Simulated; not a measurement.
# Nb2Co3Ge: a trial structure relaxed, part 2 of 3

Where does Nb2Co3Ge go from the start given, structure listed in a database for this formula (P6_3/mmc, No. 194)?

DFT PBEsol, scalar-relativistic, plane waves, PAW.

### 3 Coarse relaxation

Input file input.yaml:

```yaml
crystal:
  lattice:
    - [4.8654643462, 0.0, 0.0]
    - [-2.4327321731, 4.213615725, 0.0]
    - [0.0, 0.0, 7.62013786]
  atoms:
    - { symbol: Nb, position: [0.66666667, 0.33333333, 0.93859077] }
    - { symbol: Nb, position: [0.33333333, 0.66666667, 0.06140923] }
    - { symbol: Nb, position: [0.33333333, 0.66666667, 0.43859077] }
    - { symbol: Nb, position: [0.66666667, 0.33333333, 0.56140923] }
    - { symbol: Co, position: [0.17174112, 0.34348224, 0.75] }
    - { symbol: Co, position: [0.65651776, 0.82825888, 0.75] }
    - { symbol: Co, position: [0.17174112, 0.82825888, 0.75] }
    - { symbol: Co, position: [0.82825888, 0.65651776, 0.25] }
    - { symbol: Co, position: [0.34348224, 0.17174112, 0.25] }
    - { symbol: Co, position: [0.82825888, 0.17174112, 0.25] }
    - { symbol: Ge, position: [0.0, 0.0, 0.0] }
    - { symbol: Ge, position: [0.0, 0.0, 0.5] }
basis:
  ecutwfc: 420
kpoints:
  mp_grid: { grid: [6, 6, 2] }
hamiltonian:
  xc: pbesol
scf:
  occupations: { method: gaussian, width: 0.1 }
  lower_state_search: "off"
output:
  forces: true
  stress: true
  eigenvalues: true
relax:
  adjacent_minimum: "off"
  f_tol: 0.04
  max_steps: 70
  cell: { stress_tol: 0.4 }
```

Launch:

```
$ dft run input.yaml --threads 1 --pin off --max-ram 2560MiB --backend cpu --events-out ev --progress --plain --runs-dir out
```

What it wrote:

```text
Warning: RAYON_NUM_THREADS=1 ignored (pool sized by the plan → 1); use --threads N
Engine: dft, x86_64-unknown-linux-gnu
Pseudopotentials: kind: paw
Pseudopotential: Nb, paw, valence charge 13, recommended cutoff 420 eV (normal), Nb.paw
Pseudopotential: Co, paw, valence charge 17, recommended cutoff 420 eV (normal), Co.paw
Pseudopotential: Ge, paw, valence charge 14, recommended cutoff 420 eV (normal), Ge.paw
Functional definition: PBEsol
  exchange = pbesol_x
  correlation = pbesol_c
Crystal: 12 atoms, lattice volume = 156.222 Å³
Basis set: ecut = 420 eV, 3031 PW (Γ), exchange–correlation on 72×72×108 points (8 copies of the dense FFT grid, shifted against one another)
Bands: 110, of which v1, the nominal top of the filled ones, is band 91 counted from 1 (90 counted from 0)
Symmetry: 24 space group operations
Space group: P63/mmc (ITA 194), of the structure as read, at distance tolerance 5.4e-5 Å
k-points: 14 of 72
Non-local potential: Nb, projectors of the file, l = 0: 3, l = 1: 2, l = 2: 2, l = 3: 1
Non-local potential: Co, projectors of the file, l = 0: 3, l = 1: 2, l = 2: 3, l = 3: 1
Non-local potential: Ge, projectors of the file, l = 0: 2, l = 1: 2, l = 2: 3, l = 3: 1
PAW form: soft (Blöchl's): semilocal exchange-correlation on the pseudo side does not see the compensation charge
PAW frozen core: Nb, regenerated for the run's functional, and the local potential with it (the file was generated under x = pbe(κ = 0.804, μ = 0.2195149727645171), c = pbe(β = 0.06672455060314922))
PAW frozen core: Co, regenerated for the run's functional, and the local potential with it (the file was generated under x = pbe(κ = 0.804, μ = 0.2195149727645171), c = pbe(β = 0.06672455060314922))
PAW frozen core: Ge, regenerated for the run's functional, and the local potential with it (the file was generated under x = pbe(κ = 0.804, μ = 0.2195149727645171), c = pbe(β = 0.06672455060314922))
PAW one-centre angular grid: Nb, 590 points (default); XC on 64 Gauss nodes
PAW one-centre angular grid: Co, 590 points (default); XC on 64 Gauss nodes
PAW one-centre angular grid: Ge, 590 points (default); XC on 64 Gauss nodes
Initial density: superposition of atomic densities (neutral atoms: chi_scale 0, normalization atom), corrected by the library's trained network
Initial wavefunctions: pseudopotential atomic-orbital guess
Functional: x = pbesol(κ = 0.804, μ = 0.12345679012345678), c = pbesol(β = 0.046)
SCF iter   1: F=—  HF=-57051.407705 eV  |F-HF|=—  |Δ(HF+E_count)|=         —  Δρ=3.22e-2  dr2=1.18e0  ethr=1.77e-3  ⟨swp⟩=5.4  Hψ=4980  notcnv=0  defer=6
preconditioner: auto → Kerker (q_TF=auto, 2.799 Å⁻¹)  [metal: Δε(μ)=0.045 eV  Ē_g=13.560 eV  σ=0.100 eV  W_gap=0.25  n_scr=54 (ndim 8)  ℏωp=33.3 eV  f_vac=0.000  D(μ)=11.03/eV (n_scr^D=110)]
SCF iter   2: F=—  HF=-57051.328274 eV  |F-HF|=—  |Δ(HF+E_count)|=   7.94e-2  Δρ=1.02e-2  dr2=1.50e-1  ethr=6.46e-4  ⟨swp⟩=2.0  Hψ=1883  notcnv=0  defer=115
SCF iter   3: F=—  HF=-57051.319092 eV  |F-HF|=—  |Δ(HF+E_count)|=   9.18e-3  Δρ=2.14e-3  dr2=9.99e-3  ethr=8.22e-5  ⟨swp⟩=1.0  Hψ=1408  notcnv=0  defer=115
SCF iter   4: F=—  HF=-57051.318277 eV  |F-HF|=—  |Δ(HF+E_count)|=   8.15e-4  Δρ=4.37e-4  dr2=3.60e-4  ethr=5.49e-6  ⟨swp⟩=2.6  Hψ=2095  notcnv=0  defer=115
SCF iter   5: F=—  HF=-57051.318287 eV  |F-HF|=—  |Δ(HF+E_count)|=   1.02e-5  Δρ=2.44e-4  dr2=6.15e-5  ethr=1.98e-7  ⟨swp⟩=2.0  Hψ=2097  notcnv=0  defer=115
SCF iter   6: F=—  HF=-57051.318351 eV  |F-HF|=—  |Δ(HF+E_count)|=   6.40e-5  Δρ=8.21e-5  dr2=8.58e-6  ethr=3.38e-8  ⟨swp⟩=2.0  Hψ=2001  notcnv=0  defer=115
SCF iter   7: F=—  HF=-57051.318353 eV  |F-HF|=—  |Δ(HF+E_count)|=   1.39e-6  Δρ=5.28e-5  dr2=3.33e-6  ethr=4.71e-9  ⟨swp⟩=2.0  Hψ=2155  notcnv=0  defer=115
SCF iter   8: F=-57051.318352 eV  HF=-57051.318352 eV  |F-HF|=8.11e-8  |Δ(HF+E_count)|=   2.94e-7  Δρ=7.78e-6  dr2=8.87e-8  ethr=5.49e-11  ⟨swp⟩=7.9  Hψ=6872  notcnv=0
SCF 1 converged in 8 iterations: F = -57051.318352 eV  dr2 = 8.87e-8
relax step   1: F+E_penalty+E_count = -57051.31835226 eV  Δ(F+E_penalty+E_count) = +0.000e0 eV  max|allowed force component| = 8.728e-2 eV/Å  Δτ_max = 0.0000 Å  P = -4.577 GPa  Ω = 156.222 Å³  (8 SCF iters, dr2 threshold 1.00e-7 eV, accepted)
Crystal: 12 atoms, lattice volume = 152.808 Å³
Basis set: ecut = 420 eV, 2929 PW (Γ), exchange–correlation on 72×72×108 points (8 copies of the dense FFT grid, shifted against one another)
Initial density: handed on by an earlier stage of this run
Initial wavefunctions: those handed on with the density
iter 1 solved again at ethr=4.60e-6 eV; its pass at ethr=3.10e-3 eV (dr2=8.36e-3 eV) is discarded
SCF iter   1: F=—  HF=-57051.369633 eV  |F-HF|=—  |Δ(HF+E_count)|=         —  Δρ=2.49e-3  dr2=8.71e-3  ethr=4.60e-6  ⟨swp⟩=1.6  Hψ=6256  notcnv=0
preconditioner: auto → Kerker (q_TF=auto, 2.809 Å⁻¹)  [metal: Δε(μ)=0.039 eV  Ē_g=13.651 eV  σ=0.100 eV  W_gap=0.21  n_scr=54 (ndim 8)  ℏωp=33.7 eV  f_vac=0.000  D(μ)=10.79/eV (n_scr^D=110)]
SCF iter   2: F=—  HF=-57051.368052 eV  |F-HF|=—  |Δ(HF+E_count)|=   1.58e-3  Δρ=1.27e-3  dr2=4.27e-3  ethr=4.60e-6  ⟨swp⟩=2.1  Hψ=1757  notcnv=0
SCF iter   3: F=—  HF=-57051.367412 eV  |F-HF|=—  |Δ(HF+E_count)|=   6.40e-4  Δρ=7.79e-4  dr2=1.58e-3  ethr=2.35e-6  ⟨swp⟩=2.0  Hψ=1701  notcnv=0
SCF iter   4: F=—  HF=-57051.367254 eV  |F-HF|=—  |Δ(HF+E_count)|=   1.57e-4  Δρ=4.20e-4  dr2=3.39e-4  ethr=8.66e-7  ⟨swp⟩=1.4  Hψ=1583  notcnv=0
SCF iter   5: F=—  HF=-57051.367184 eV  |F-HF|=—  |Δ(HF+E_count)|=   7.05e-5  Δρ=6.01e-5  dr2=9.70e-6  ethr=1.86e-7  ⟨swp⟩=1.1  Hψ=1544  notcnv=0
SCF iter   6: F=-57051.367181 eV  HF=-57051.367182 eV  |F-HF|=1.13e-6  |Δ(HF+E_count)|=   1.75e-6  Δρ=2.32e-5  dr2=4.95e-7  ethr=6.59e-10  ⟨swp⟩=2.9  Hψ=5761  notcnv=0
SCF 2 converged in 6 iterations: F = -57051.367181 eV  dr2 = 4.95e-7
relax step   2: F+E_penalty+E_count = -57051.36718107 eV  Δ(F+E_penalty+E_count) = -4.883e-2 eV  max|allowed force component| = 2.554e-2 eV/Å  Δτ_max = 0.0027 Å  P = +0.670 GPa  Ω = 152.808 Å³  energy of the carried Pulay correction = +2.124e-3 eV  (6 SCF iters, dr2 threshold 1.20e-6 eV, accepted)
Crystal: 12 atoms, lattice volume = 153.221 Å³
Basis set: ecut = 420 eV, 2947 PW (Γ), exchange–correlation on 72×72×108 points (8 copies of the dense FFT grid, shifted against one another)
iter 1 solved again at ethr=1.02e-7 eV; its pass at ethr=3.10e-3 eV (dr2=1.87e-4 eV) is discarded
SCF iter   1: F=—  HF=-57051.368150 eV  |F-HF|=—  |Δ(HF+E_count)|=         —  Δρ=4.85e-4  dr2=2.46e-4  ethr=1.02e-7  ⟨swp⟩=2.9  Hψ=6137  notcnv=0
preconditioner: auto → Kerker (q_TF=auto, 2.808 Å⁻¹)  [metal: Δε(μ)=0.040 eV  Ē_g=13.640 eV  σ=0.100 eV  W_gap=0.22  n_scr=54 (ndim 8)  ℏωp=33.7 eV  f_vac=0.000  D(μ)=11.03/eV (n_scr^D=122)]
SCF iter   2: F=—  HF=-57051.368143 eV  |F-HF|=—  |Δ(HF+E_count)|=   6.31e-6  Δρ=1.68e-4  dr2=4.85e-5  ethr=1.02e-7  ⟨swp⟩=2.1  Hψ=1847  notcnv=0
SCF iter   3: F=—  HF=-57051.368133 eV  |F-HF|=—  |Δ(HF+E_count)|=   9.87e-6  Δρ=6.50e-5  dr2=1.10e-5  ethr=2.66e-8  ⟨swp⟩=2.1  Hψ=1826  notcnv=0
SCF iter   4: F=—  HF=-57051.368132 eV  |F-HF|=—  |Δ(HF+E_count)|=   1.74e-6  Δρ=3.48e-5  dr2=1.90e-6  ethr=6.05e-9  ⟨swp⟩=2.0  Hψ=2212  notcnv=0
iter 5 did not close the SCF: its close was put off for the readings that it lacked (scf_convergence_deferred on its scf_iter line)
SCF iter   5: F=-57051.368131 eV  HF=-57051.368131 eV  |F-HF|=1.13e-7  |Δ(HF+E_count)|=   3.26e-7  Δρ=6.64e-6  dr2=6.69e-8  ethr=1.05e-9  ⟨swp⟩=2.0  Hψ=1708  notcnv=0
SCF iter   6: F=-57051.368131 eV  HF=-57051.368131 eV  |F-HF|=4.39e-9  |Δ(HF+E_count)|=   1.34e-8  Δρ=3.53e-6  dr2=1.14e-8  ethr=3.67e-11  ⟨swp⟩=1.8  Hψ=3975  notcnv=0
SCF 3 converged in 6 iterations: F = -57051.368131 eV  dr2 = 1.14e-8
relax step   3: F+E_penalty+E_count = -57051.36813130 eV  Δ(F+E_penalty+E_count) = -9.502e-4 eV  max|allowed force component| = 2.082e-2 eV/Å  Δτ_max = 0.0006 Å  P = +0.018 GPa  Ω = 153.221 Å³  energy of the carried Pulay correction = +1.865e-3 eV  (6 SCF iters, dr2 threshold 1.20e-6 eV, accepted)
Initial wavefunctions: pseudopotential atomic-orbital guess (no wavefunctions were taken with the density)
iter 1 solved again at ethr=2.78e-7 eV; its pass at ethr=3.10e-3 eV (dr2=5.06e-4 eV) is discarded
SCF iter   1: F=—  HF=-57051.366402 eV  |F-HF|=—  |Δ(HF+E_count)|=         —  Δρ=8.80e-5  dr2=2.10e-6  ethr=2.78e-7  ⟨swp⟩=3.0  Hψ=8730  notcnv=0
preconditioner: auto → Kerker (q_TF=auto, 2.808 Å⁻¹)  [metal: Δε(μ)=0.040 eV  Ē_g=13.640 eV  σ=0.100 eV  W_gap=0.22  n_scr=54 (ndim 8)  ℏωp=33.7 eV  f_vac=0.000  D(μ)=11.00/eV (n_scr^D=122)]
SCF iter   2: F=—  HF=-57051.366403 eV  |F-HF|=—  |Δ(HF+E_count)|=   8.09e-7  Δρ=6.42e-5  dr2=2.30e-6  ethr=1.16e-9  ⟨swp⟩=2.0  Hψ=2796  notcnv=0
SCF iter   3: F=—  HF=-57051.366403 eV  |F-HF|=—  |Δ(HF+E_count)|=   6.66e-7  Δρ=1.26e-5  dr2=9.70e-8  ethr=1.16e-9  ⟨swp⟩=2.0  Hψ=1835  notcnv=0
SCF iter   4: F=—  HF=-57051.366403 eV  |F-HF|=—  |Δ(HF+E_count)|=   2.15e-8  Δρ=3.12e-6  dr2=1.13e-8  ethr=5.33e-11  ⟨swp⟩=2.0  Hψ=2253  notcnv=0
iter 5 did not close the SCF: its close was put off for the readings that it lacked (scf_convergence_deferred on its scf_iter line)
SCF iter   5: F=-57051.366403 eV  HF=-57051.366403 eV  |F-HF|=2.58e-9  |Δ(HF+E_count)|=   5.42e-9  Δρ=1.38e-6  dr2=4.10e-9  ethr=6.23e-12  ⟨swp⟩=2.0  Hψ=2796  notcnv=0
SCF iter   6: F=-57051.366403 eV  HF=-57051.366403 eV  |F-HF|=1.29e-9  |Δ(HF+E_count)|=  2.76e-10  Δρ=8.72e-7  dr2=1.29e-9  ethr=2.25e-12  ⟨swp⟩=1.3  Hψ=4612  notcnv=0
SCF 4 converged in 6 iterations: F = -57051.366403 eV  dr2 = 1.29e-9
relax step   4: F+E_penalty+E_count = -57051.36640265 eV  Δ(F+E_penalty+E_count) = +1.729e-3 eV  max|allowed force component| = 2.076e-2 eV/Å  Δτ_max = 0.0000 Å  P = +0.003 GPa  Ω = 153.221 Å³  stress off target by 8.17e-2 GPa  SCF on the basis re-selected at this cell (its energy is not comparable with the rows above)  (6 SCF iters)
basis re-selected at this cell: Δ(F+E_penalty+E_count) = +1.729e-3 eV, ΔP = -0.015 GPa vs the last step (what re-selecting the basis moved, of the pressure what is left beyond the Pulay correction that the steps carried, after the strain that the cell walked since its last selection, with what the two solves' SCF thresholds leave and, on support functions, any second-order correction that the steps lacked; it is no measure of the basis error at this ecutwfc). This SCF's stress stands 8.17e-2 GPa from its target on what of the cell is left free (relax.cell.stress_tol is 4.00e-1 GPa) and its largest allowed force component is 2.08e-2 eV/Å (relax.f_tol is 4.00e-2 eV/Å): within both
SCF converged after 6 iterations
Free energy (F): -57051.366403 eV
Harris-Foulkes:  -57051.366403 eV  (|F-HF|=1.29e-9)
Internal energy: -57051.311392 eV  (E = F + TS)
E sigma→0 (E₀):  -57051.338898 eV
Entropy (-TS):   -0.055010 eV (-4.584 meV/atom)
Fermi energy:    19.438871 eV
--- Per-component energies (eV) ---
  E_band       = -1588.128844
  E_kinetic    = 4556.388820
  E_local      = -25281.766906  (includes V_loc(G=0)·N_el)
  E_nonlocal   = 4054.214089
  E_hartree    = 10649.726947
  E_xc         = -1808.442083
  E_vxc        = -2225.386023  (∫ρ·V_xc dr)
  E_paw        = -24926.658602  (= ΣΔE_a)
  E_vpaw       = -3991.040135  (= ΣTr[D̂ρ^β])
  E_aug_tail   = 0.001102  (compensation charges beyond the density's cutoff)
  E_ewald      = -24298.495982
  E_core_change = 3.721224  (= ΣΔE_core)
  E_smearing   = -0.055010  (= −TS)
  E_closure    = -0.000000  (closes the sum)
  Σ components = -57051.366403   (vs F -57051.366403, Δ=0.00e0)
--- Forces (eV/Å), atoms counted from 1 ---
  atom   1  Nb    -0.00000000     0.00000000     0.00640733
  atom   2  Nb    -0.00000000    -0.00000000    -0.00640733
  atom   3  Nb    -0.00000000    -0.00000000     0.00640733
  atom   4  Nb     0.00000000     0.00000000    -0.00640733
  atom   5  Co    -0.00000000     0.02076282     0.00000000
  atom   6  Co    -0.01798113    -0.01038141    -0.00000000
  atom   7  Co     0.01798113    -0.01038141     0.00000000
  atom   8  Co     0.00000000    -0.02076282    -0.00000000
  atom   9  Co     0.01798113     0.01038141     0.00000000
  atom  10  Co    -0.01798113     0.01038141    -0.00000000
  atom  11  Ge     0.00000000    -0.00000000     0.00000000
  atom  12  Ge    -0.00000000     0.00000000     0.00000000
  max |Σ_I F_I| component: 1.39e-17 eV/Å
--- Stress (GPa, compression-positive) ---
        0.045643       0.000000      -0.000000
       -0.000000       0.045643      -0.000000
       -0.000000      -0.000000      -0.081676
  P = ⅓ Tr σ = 0.0032 GPa (0.032 kbar)
--- Band table (eV; the first three rows and the last of 14) ---
  k-point 0: bands = ["-75.2039", "-75.2039", "-75.1604", "-75.1604", "-75.1604", "-75.1604", "-38.8913", "-38.8910", "-38.7070", "-38.7070", "-38.7068", "-38.7068", "-38.5484", "-38.5441", "-38.5368", "-38.5368", "-38.5367", "-38.5367", "-38.5214", "-38.5213", "-38.5047", "-38.5047", "-38.5046", "-38.5046", "-35.4401", "-35.3817", "-35.3242", "-35.2697", "-11.7428", "-11.7428", "-11.7240", "-11.7076", "-11.6897", "-11.6897", "-11.3231", "-11.3231", "-11.2668", "-11.2668", "-11.2400", "-11.2365", "-4.8172", "-4.8172", "-4.8124", "-4.8124", "-4.8089", "-4.7956", "-4.7930", "-4.7930", "-4.7925", "-4.7925", "8.1532", "9.4462", "12.3738", "13.9751", "13.9751", "14.6910", "15.2366", "15.3684", "15.3684", "15.4449", "15.4574", "15.6029", "15.6029", "15.9770", "16.7135", "16.7135", "16.7152", "16.7669", "16.7669", "16.9622", "16.9622", "17.3059", "17.3059", "17.3249", "17.3249", "17.6803", "17.9199", "18.0964", "18.4156", "18.4156", "18.5915", "18.5915", "18.6228", "18.6228", "18.6736", "18.7754", "18.8108", "18.8108", "18.8916", "18.8916", "19.2659", "19.2659", "19.9952", "19.9962", "20.0293", "20.1912", "20.1912", "20.3202", "20.3202", "21.3759", "21.5305", "22.1580", "22.1580", "22.5783", "22.5783", "23.2382", "23.2382", "23.8598", "24.7733", "24.8513"]
  k-point 1: bands = ["-75.2039", "-75.2039", "-75.1604", "-75.1604", "-75.1604", "-75.1604", "-38.8912", "-38.8912", "-38.7069", "-38.7069", "-38.7069", "-38.7069", "-38.5462", "-38.5462", "-38.5368", "-38.5368", "-38.5368", "-38.5368", "-38.5214", "-38.5214", "-38.5047", "-38.5047", "-38.5047", "-38.5047", "-35.4170", "-35.4170", "-35.2908", "-35.2908", "-11.7179", "-11.7179", "-11.7179", "-11.7179", "-11.7118", "-11.7118", "-11.2933", "-11.2933", "-11.2933", "-11.2933", "-11.2426", "-11.2426", "-4.8148", "-4.8148", "-4.8148", "-4.8148", "-4.8023", "-4.8023", "-4.7928", "-4.7928", "-4.7928", "-4.7928", "8.6843", "8.6843", "13.4916", "13.4916", "14.4313", "14.4313", "14.4313", "14.4313", "15.1885", "15.1885", "16.3129", "16.3129", "16.4628", "16.4628", "16.4628", "16.4628", "16.5988", "16.5988", "16.5988", "16.5988", "16.9596", "16.9596", "17.8531", "17.8531", "17.8531", "17.8531", "18.1751", "18.1751", "18.2277", "18.2277", "18.2277", "18.2277", "18.6734", "18.6734", "18.6734", "18.6734", "18.7240", "18.7240", "18.9678", "18.9678", "18.9678", "18.9678", "19.7469", "19.7469", "19.9958", "19.9958", "20.2572", "20.2572", "20.2572", "20.2572", "22.2475", "22.2475", "22.2475", "22.2475", "22.5616", "22.5616", "24.7501", "24.7501", "24.7501", "24.7501"]
  k-point 2: bands = ["-75.2017", "-75.2017", "-75.1626", "-75.1626", "-75.1604", "-75.1604", "-38.8763", "-38.8760", "-38.7066", "-38.7064", "-38.6966", "-38.6964", "-38.5529", "-38.5529", "-38.5459", "-38.5426", "-38.5426", "-38.5420", "-38.5260", "-38.5260", "-38.5070", "-38.5067", "-38.5048", "-38.5046", "-35.4329", "-35.3752", "-35.3307", "-35.2765", "-11.7860", "-11.7552", "-11.7174", "-11.7007", "-11.6777", "-11.6611", "-11.3357", "-11.3294", "-11.3111", "-11.2548", "-11.2315", "-11.1948", "-4.8174", "-4.8172", "-4.8125", "-4.8123", "-4.8084", "-4.7952", "-4.7951", "-4.7947", "-4.7939", "-4.7934", "8.3315", "9.5559", "12.4888", "13.4866", "14.1504", "14.9357", "15.0769", "15.2670", "15.3060", "15.4786", "15.6890", "15.6948", "15.8440", "16.2876", "16.6150", "16.7240", "16.7718", "16.7724", "16.8470", "16.9279", "16.9402", "16.9796", "17.0432", "17.3746", "17.3947", "17.4489", "17.6513", "17.9708", "18.0941", "18.2242", "18.3384", "18.5494", "18.5862", "18.7237", "18.7645", "18.7799", "18.8638", "18.8978", "19.0916", "19.1763", "19.2230", "19.3616", "19.6072", "19.8690", "19.9601", "20.0830", "20.2161", "20.4304", "21.1743", "21.4155", "21.4732", "21.7957", "22.1027", "22.5686", "22.6107", "22.6906", "22.7408", "23.9318", "24.2839", "24.3916"]
  k-point 13: bands = ["-75.1903", "-75.1903", "-75.1741", "-75.1741", "-75.1604", "-75.1604", "-38.7944", "-38.7944", "-38.7268", "-38.7268", "-38.6549", "-38.6549", "-38.5907", "-38.5907", "-38.5775", "-38.5775", "-38.5592", "-38.5592", "-38.5316", "-38.5316", "-38.5187", "-38.5187", "-38.5048", "-38.5048", "-35.3794", "-35.3794", "-35.3275", "-35.3275", "-11.7914", "-11.7914", "-11.7628", "-11.7628", "-11.5882", "-11.5882", "-11.4232", "-11.4232", "-11.2244", "-11.2244", "-11.1911", "-11.1911", "-4.8153", "-4.8153", "-4.8152", "-4.8152", "-4.8003", "-4.8003", "-4.8002", "-4.8002", "-4.7999", "-4.7999", "9.3769", "9.3769", "14.1586", "14.1586", "14.3200", "14.3200", "14.3678", "14.3678", "15.2144", "15.2144", "15.7745", "15.7745", "16.2263", "16.2263", "16.5187", "16.5187", "16.8023", "16.8023", "16.9376", "16.9376", "17.0789", "17.0789", "17.1924", "17.1924", "17.4283", "17.4283", "17.4378", "17.4378", "17.6096", "17.6096", "17.8342", "17.8342", "18.4767", "18.4767", "18.7337", "18.7337", "18.7770", "18.7770", "19.3512", "19.3512", "19.5421", "19.5421", "19.8014", "19.8014", "19.9269", "19.9269", "20.0652", "20.0652", "21.0419", "21.0419", "21.4942", "21.4942", "21.9181", "21.9181", "21.9271", "21.9271", "22.9924", "22.9924", "23.6530", "23.6530"]
--- Relaxed structure (3 steps of the walk, 3 accepted, 1 SCFs on fresh bases) ---
  F+E_penalty+E_count = -57051.36640265 eV   max|allowed force component| = 2.076e-2 eV/Å   (the final SCF, on the basis selected at the relaxed cell)
  cell:  # Å, volume = 153.2207 Å³
    - [4.842987993231693, -2.319830035115218e-34, 5.799575087788045e-34]
    - [-2.4214939966158466, 4.194150632361665, -1.1418847688810882e-34]
    - [9.083112844711238e-34, 3.179089495648933e-34, 7.5432772314765915]
  atoms:
    - { symbol: Nb, position: [0.6666666666666666, 0.3333333333333333, 0.9390287778265366] }
    - { symbol: Nb, position: [0.3333333333333333, 0.6666666666666666, 0.06097122217346323] }
    - { symbol: Nb, position: [0.3333333333333333, 0.6666666666666666, 0.43902877782653676] }
    - { symbol: Nb, position: [0.6666666666666666, 0.3333333333333333, 0.5609712221734633] }
    - { symbol: Co, position: [0.17211290579102903, 0.34422581158205806, 0.75] }
    - { symbol: Co, position: [0.6557741884179417, 0.8278870942089708, 0.75] }
    - { symbol: Co, position: [0.17211290579102903, 0.8278870942089708, 0.75] }
    - { symbol: Co, position: [0.8278870942089711, 0.6557741884179419, 0.25] }
    - { symbol: Co, position: [0.34422581158205806, 0.17211290579102903, 0.25] }
    - { symbol: Co, position: [0.827887094208971, 0.17211290579102903, 0.25] }
    - { symbol: Ge, position: [-7.078727124765315e-22, 1.715394795101405e-20, 2.3713529256400776e-21] }
    - { symbol: Ge, position: [-7.078727124766668e-22, 1.7153947951013678e-20, 0.5] }
```

Run time: 84 s. Hardware: 1 thread of Intel Xeon Platinum 8259CL at 2.50GHz (Skylake/Cascade Lake), shared host; peak memory 0.61 GiB.

The steps of the relaxation:

```
step  E - E(step 1) (eV/cell)  largest force component (eV/Å)  pressure (GPa)  volume (Å³)
   1                   0.0000                          0.0873           -4.58       156.22
   2                  -0.0488                          0.0255            0.67       152.81
   3                  -0.0498                          0.0208            0.02       153.22
   4                  -0.0481                          0.0208            0.00       153.22
```

Step 1 is the start. Step 4 repeats the geometry before it on a plane-wave basis chosen anew for that cell, so its energy need not be comparable with the rows above.

|  | before | after | change |
| --- | --- | --- | --- |
| a (Å) | 4.865 | 4.843 | -0.5 % |
| b (Å) | 4.865 | 4.843 | -0.5 % |
| c (Å) | 7.620 | 7.543 | -1.0 % |
| volume (Å³/atom) | 13.02 | 12.77 | -1.9 % |
| shortest distance (Å) | 2.359 | 2.342 | -0.7 % |
| space group (0.01 Å) | P6_3/mmc | P6_3/mmc | same |

Forces and stress were held to the start's 24 operations: a distortion of lower symmetry was not tested.

(Continued in part 3 of 3.)
